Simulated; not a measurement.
# C on Ru (Ruthenium) (001), part 3 of 4

This session takes Ru (Ruthenium) and sets out to find where and how strongly C adsorbs.

DFT PBE+D3(BJ), scalar-relativistic, plane waves, PAW. The steps go on from the part before.

## (4) Start: C, bridge (Ru-Ru)

Contents of input.yaml:

```yaml
crystal:
  lattice:
    - [5.3951895544, 0.0, 0.0]
    - [-2.6975947772, 4.6723712124, 0.0]
    - [0.0, 0.0, 23.2658179922]
  atoms:
    - { symbol: Ru, position: [0.1666666667, 0.3333333333, 0.3653428391] }
    - { symbol: Ru, position: [0.1666666667, 0.8333333333, 0.3653428391] }
    - { symbol: Ru, position: [0.6666666667, 0.3333333333, 0.3653428391] }
    - { symbol: Ru, position: [0.6666666667, 0.8333333333, 0.3653428391] }
    - { symbol: Ru, position: [0.3333333333, 0.1666666667, 0.4543494253] }
    - { symbol: Ru, position: [0.3333333333, 0.6666666667, 0.4543494253] }
    - { symbol: Ru, position: [0.8333333333, 0.1666666667, 0.4543494253] }
    - { symbol: Ru, position: [0.8333333333, 0.6666666667, 0.4543494253] }
    - { symbol: Ru, position: [0.1666666667, 0.3333333333, 0.543356161] }
    - { symbol: Ru, position: [0.1666666667, 0.8333333333, 0.543356161] }
    - { symbol: Ru, position: [0.6666666667, 0.3333333333, 0.543356161] }
    - { symbol: Ru, position: [0.6666666667, 0.8333333333, 0.543356161] }
    - { symbol: C, position: [0.9166666667, 0.8333333333, 0.6198632496] }
basis:
  ecutwfc: 420
kpoints:
  mp_grid: { grid: [6, 6, 1] }
hamiltonian:
  xc: pbe
  dispersion: d3bj
scf:
  occupations: { method: gaussian, width: 0.1 }
output:
  forces: true
  eigenvalues: true
  write_density: true
  write_potential: true
  elf: true
  volumetric_format: npy
relax:
  adjacent_minimum: "off"
  f_tol: 0.03
  max_steps: 70
  constraints: [{ sites: [0, 1, 2, 3] }]
efield:
  axis: 3
  dipole_correction: true
```

On the command line:

```
> dft run input.yaml --threads 2 --pin off --max-ram 5120MiB --backend cpu --events-out ev --progress --plain --runs-dir out
```

What it wrote:

```text
[... 118 lines left out ...]
SCF 9 converged in 6 iterations: F = -70791.784461 eV  dr2 = 1.79e-8
relax step   9: F+E_penalty+E_count = -70791.78446085 eV  Δ(F+E_penalty+E_count) = -2.902e-4 eV  max|allowed force component| = 9.229e-3 eV/Å  Δτ_max = 0.0059 Å  (6 SCF iters, accepted)
WARN: The output density's exchange-correlation potential varies sharply where the density is thin. Do not read a vacuum level from v_tot or v_xc, or from such a field of the output density. On a cell that repeats whose density bears no net charge and no dipole along the vacuum's axis use v_es (v_loc + v_h of the components); under efield.dipole_correction with no amplitude use v_es + v_field, which holds any external_charges[].barrier, or the levels of the report's work_function block, which leave it out; under a non-zero efield.amplitude the vacuum is tilted and has no level; on a cell that repeats and bears such a dipole with no correction it is tilted too, and efield.dipole_correction with no amplitude gives each side of its ramp a level where efield: is served; in a cell that repeats whose density bears a net charge (total_charge, or a fill off its count) it is curved and has none; of a slab under crystal.periodic whose density bears no net charge use v_es, which has a level on each side, short of where the two are joined; of another it falls or rises all the way out and has none; of a slab beside external_charges read slab_vacuum_level instead, which it has where they leave it neutral. The grid or the basis barely resolves most such structure, and the values can differ between equally converged runs; as a rule a tighter scf.convergence.dr2_threshold does not remove it. Where the density itself ripples (under the LDA too) a higher basis.ecutwfc lessens it. The files hold the spikes' plane waves up to the density's cutoff. Files: v_tot_of_output_density and the like, and their columns of v_z.tsv (output.write_potential); v_xc_of_output_density and the like, and their columns of v_comp_z.tsv (output.write_potential_components). Measured: with its Gaussian average of σ = 0.25 Å subtracted twice, the exchange-correlation potential is over 0.1 eV at 3 of the grid points where the equally averaged density (valence and model cores) is under 1e-3 e/Å³, and 0.122 eV at the most among them, at an averaged density of 1.6e-8 e/Å³. The input density's (outcome.potential() and, of a run that writes arrays, v_tot and v_xc) is over 0.1 eV, so measured, at 24 points of its own thin density, 0.127 eV at the most. See output.write_potential in the manual, Limitations
SCF converged after 6 iterations
Free energy (F): -70791.784461 eV
Harris-Foulkes:  -70791.784461 eV  (|F-HF|=8.39e-8)
Internal energy: -70791.729273 eV  (E = F + TS)
E sigma→0 (E₀):  -70791.756867 eV
Entropy (-TS):   -0.055188 eV (-4.245 meV/atom)
Fermi energy:    3.023639 eV
Dipole field:    D = -0.019019 V/Å  (p = -0.061645 e·Å, saw-weighted, corrected)
Work function:   Φ+ = 5.4251 eV   Φ− = 4.9826 eV
Levels:          The Fermi level and band energies are counted from a zero that moves with the ramp; work functions are not
--- Per-component energies (eV) ---
  E_band       = -4583.215816
  E_kinetic    = 6252.410212
  E_local      = -302453.524014  (includes V_loc(G=0)·N_el)
  E_nonlocal   = 4151.005242
  E_hartree    = 146529.193417
  E_xc         = -2326.457310
  E_vxc        = -2918.757303  (∫ρ·V_xc dr)
  E_paw        = -41629.762955  (= ΣΔE_a)
  E_vpaw       = -2669.738935  (= ΣTr[D̂ρ^β])
  E_aug_tail   = -0.002213  (compensation charges beyond the density's cutoff)
  E_efield     = 0.000586  (sawtooth field / dipole correction)
  E_vefield    = -2.999215  (∫n·V_field dr)
  E_ewald      = 118690.608857
  E_disp       = -5.201097  (pairwise vdW)
  E_smearing   = -0.055188  (= −TS)
  E_closure    = 0.000000  (closes the sum)
  Σ components = -70791.784461   (vs F -70791.784461, Δ=0.00e0)
--- Forces (eV/Å), atoms counted from 1 ---
  atom   1  Ru     0.00000000    -0.00055141    -0.35113654
  atom   2  Ru    -0.10115115    -0.05924382     0.11635275
  atom   3  Ru     0.00000000     0.11509926     0.11422346
  atom   4  Ru     0.10115115    -0.05924382     0.11635275
  atom   5  Ru    -0.00291130    -0.00176125    -0.00266474
  atom   6  Ru     0.00000000     0.00060808    -0.00245488
  atom   7  Ru     0.00291130    -0.00176125    -0.00266474
  atom   8  Ru     0.00000000     0.00788541     0.00178274
  atom   9  Ru     0.00000000    -0.00460120    -0.00069928
  atom  10  Ru     0.00215798     0.00353883     0.00065692
  atom  11  Ru     0.00000000    -0.00370522     0.00922884
  atom  12  Ru    -0.00215798     0.00353883     0.00065692
  atom  13  C      0.00000000     0.00009093     0.00033765
  max |Σ_I F_I| component: 1.07e-4 eV/Å
--- Band table (eV; the first three rows and the last of 13) ---
  k-point 0: bands = ["-70.3926", "-70.2807", "-70.2231", "-70.2231", "-70.0197", "-69.9226", "-69.9223", "-69.7973", "-69.7237", "-69.7079", "-69.7077", "-69.6266", "-40.7735", "-40.7733", "-40.7728", "-40.7117", "-40.6362", "-40.5268", "-40.5268", "-40.3841", "-40.1945", "-40.1945", "-40.1437", "-40.1436", "-40.1094", "-40.0094", "-39.9832", "-39.9831", "-39.9327", "-39.9147", "-39.9146", "-39.8953", "-39.8952", "-39.7500", "-39.7193", "-39.7191", "-39.6847", "-39.6822", "-39.6820", "-39.6242", "-39.5623", "-39.5166", "-39.5166", "-39.5147", "-39.4731", "-39.4731", "-39.3342", "-39.3341", "-8.1659", "-4.2398", "-3.2075", "-3.1799", "-3.1798", "-3.0892", "-3.0513", "-3.0509", "-2.8756", "-2.8120", "-2.8116", "-2.7626", "-2.2929", "-1.9320", "-1.8667", "-1.8667", "-1.0598", "-1.0596", "-0.8479", "-0.8474", "-0.8158", "-0.0482", "0.0821", "0.0823", "0.1273", "0.1284", "0.3542", "0.3841", "0.3849", "0.4173", "0.8265", "0.8266", "0.9907", "1.3108", "1.3110", "1.5722", "1.5889", "1.5890", "2.1852", "2.1859", "2.3146", "2.4229", "2.6985", "2.6985", "3.1451", "3.3161", "3.3166", "3.4075", "3.4079", "3.5608", "3.8708", "3.8711", "4.1244", "4.1250", "4.1722", "4.3443", "4.3443", "4.3547", "4.6320", "4.7034", "4.7086", "4.7086", "4.9773", "4.9993", "4.9994", "5.3699", "5.3699", "5.4902", "6.0352", "6.0355"]
[... 3 lines left out ...]
--- Relaxed structure (9 steps of the walk, 9 accepted, 0 SCFs on fresh bases) ---
  F+E_penalty+E_count = -70791.78446085 eV   max|allowed force component| = 9.229e-3 eV/Å
  atoms:
    - { symbol: Ru, position: [0.1666666666499999, 0.3333333333, 0.3653428391] }
    - { symbol: Ru, position: [0.16666666664999996, 0.8333333333, 0.3653428391] }
    - { symbol: Ru, position: [0.6666666666499999, 0.3333333333, 0.3653428391] }
    - { symbol: Ru, position: [0.66666666665, 0.8333333333, 0.3653428391] }
    - { symbol: Ru, position: [0.3352877520814211, 0.16468405424131013, 0.455373072214488] }
    - { symbol: Ru, position: [0.3352818038152388, 0.6705636076304778, 0.4553730050333224] }
    - { symbol: Ru, position: [0.8293963021598889, 0.16468405424131013, 0.455373072214488] }
    - { symbol: Ru, position: [0.8332692551439747, 0.6665385102879493, 0.45304346844382254] }
    - { symbol: Ru, position: [0.166680478649617, 0.33336095729923415, 0.5429686096482701] }
    - { symbol: Ru, position: [0.180730487123871, 0.8403240977243681, 0.5463989399597835] }
    - { symbol: Ru, position: [0.6596071506542796, 0.3192143013085593, 0.5463756497896358] }
    - { symbol: Ru, position: [0.6595936106004969, 0.8403240977243681, 0.5463989399597835] }
    - { symbol: C, position: [0.8332943164700102, 0.6665886329400207, 0.5917206227191505] }
```

Run time: 11 min. Hardware: 2 threads of AMD EPYC (Zen 3), shared host; peak memory 1.5 GiB.

Over 9 steps the energy fell by 2.257 eV, and no atom moved more than 1.02 Å.

From the log: work function 5.43 eV (top face), 4.98 eV (bottom face); dipole along +c -0.062 e·Å per cell.

Plane-averaged electrostatic potential energy of an electron across the slab, counted from the Fermi level:

(z (Å), V (eV)): (2.62, 4.98), (2.91, 4.98), (3.20, 4.98), (3.78, 4.98), (4.07, 4.98), (4.36, 4.98), (4.65, 4.98), (4.94, 4.97), (5.23, 4.97), (5.82, 4.91), (6.11, 4.83), (6.40, 4.66), (6.69, 4.32), (6.98, 3.61), (7.56, -1.10), (7.85, -9.40), (8.14, -21.19), (8.43, -28.29), (8.72, -25.53), (9.02, -15.08), (9.60, -2.77), (9.89, -8.62), (10.18, -20.13), (10.47, -28.31), (10.76, -27.12), (11.34, -6.44), (11.63, -2.41), (11.92, -6.07), (12.21, -16.79), (12.51, -26.63), (13.09, -20.48), (13.38, -9.94), (13.67, -3.65), (13.96, -0.39), (14.25, 2.51), (14.54, 4.24), (15.12, 5.21), (15.41, 5.34), (15.70, 5.39), (16.00, 5.41), (16.29, 5.42), (16.87, 5.42), (17.16, 5.42), (17.45, 5.42), (17.74, 5.43), (18.03, 5.43), (18.32, 5.43), (18.90, 5.43), (19.19, 5.43), (19.49, 5.43)

Density in a lattice plane of the grid's cell (edges 5.40 and 23.27 Å, at 0.667 of the third edge), which holds Ru and C.

Values in e/Å³, 12 rows by 6 columns:
```
0.00 0.00 0.00 0.00 0.00 0.00
0.00 0.00 0.00 0.00 0.00 0.00
0.00 0.00 0.00 0.00 0.00 0.00
0.01 0.00 0.00 0.00 0.01 0.01
0.63 0.25 0.15 0.25 0.63 1.65
0.32 0.37 0.71 0.37 0.32 0.54
0.42 0.39 1.23 0.40 0.42 1.60
0.34 0.34 0.18 0.34 0.34 0.18
0.00 0.00 0.00 0.00 0.00 0.00
0.00 0.00 0.00 0.00 0.00 0.00
0.00 0.00 0.00 0.00 0.00 0.00
0.00 0.00 0.00 0.00 0.00 0.00
```
Columns run along the first of these edges and rows up along the second, over one cell in 6 and 12 even steps from the bottom left corner. Atoms in the plane (fractional): Ru at (0.34, 0.46), Ru at (0.83, 0.45), C at (0.83, 0.59).

ELF in the same plane.

Values, 12 rows by 6 columns:
```
0.00 0.00 0.00 0.00 0.00 0.00
0.00 0.00 0.00 0.00 0.00 0.00
0.00 0.00 0.00 0.00 0.00 0.00
0.16 0.02 0.01 0.02 0.16 0.35
0.56 0.19 0.36 0.19 0.56 0.16
0.29 0.30 0.27 0.30 0.29 0.26
0.28 0.28 0.38 0.28 0.28 0.43
0.23 0.23 0.39 0.23 0.23 0.38
0.04 0.04 0.04 0.04 0.04 0.05
0.00 0.00 0.00 0.00 0.00 0.00
0.00 0.00 0.00 0.00 0.00 0.00
0.00 0.00 0.00 0.00 0.00 0.00
```
Columns run along the first of these edges and rows up along the second, over one cell in 6 and 12 even steps from the bottom left corner. Atoms in the plane (fractional): Ru at (0.34, 0.46), Ru at (0.83, 0.45), C at (0.83, 0.59).

Both are smooth fields of the valence electrons: close to the nuclei they are not physical.

The highest ELF values outside the cores: 0.84 beside C, off the lines to its neighbours, 0.8 Å from C.

(Continued in part 4 of 4.)
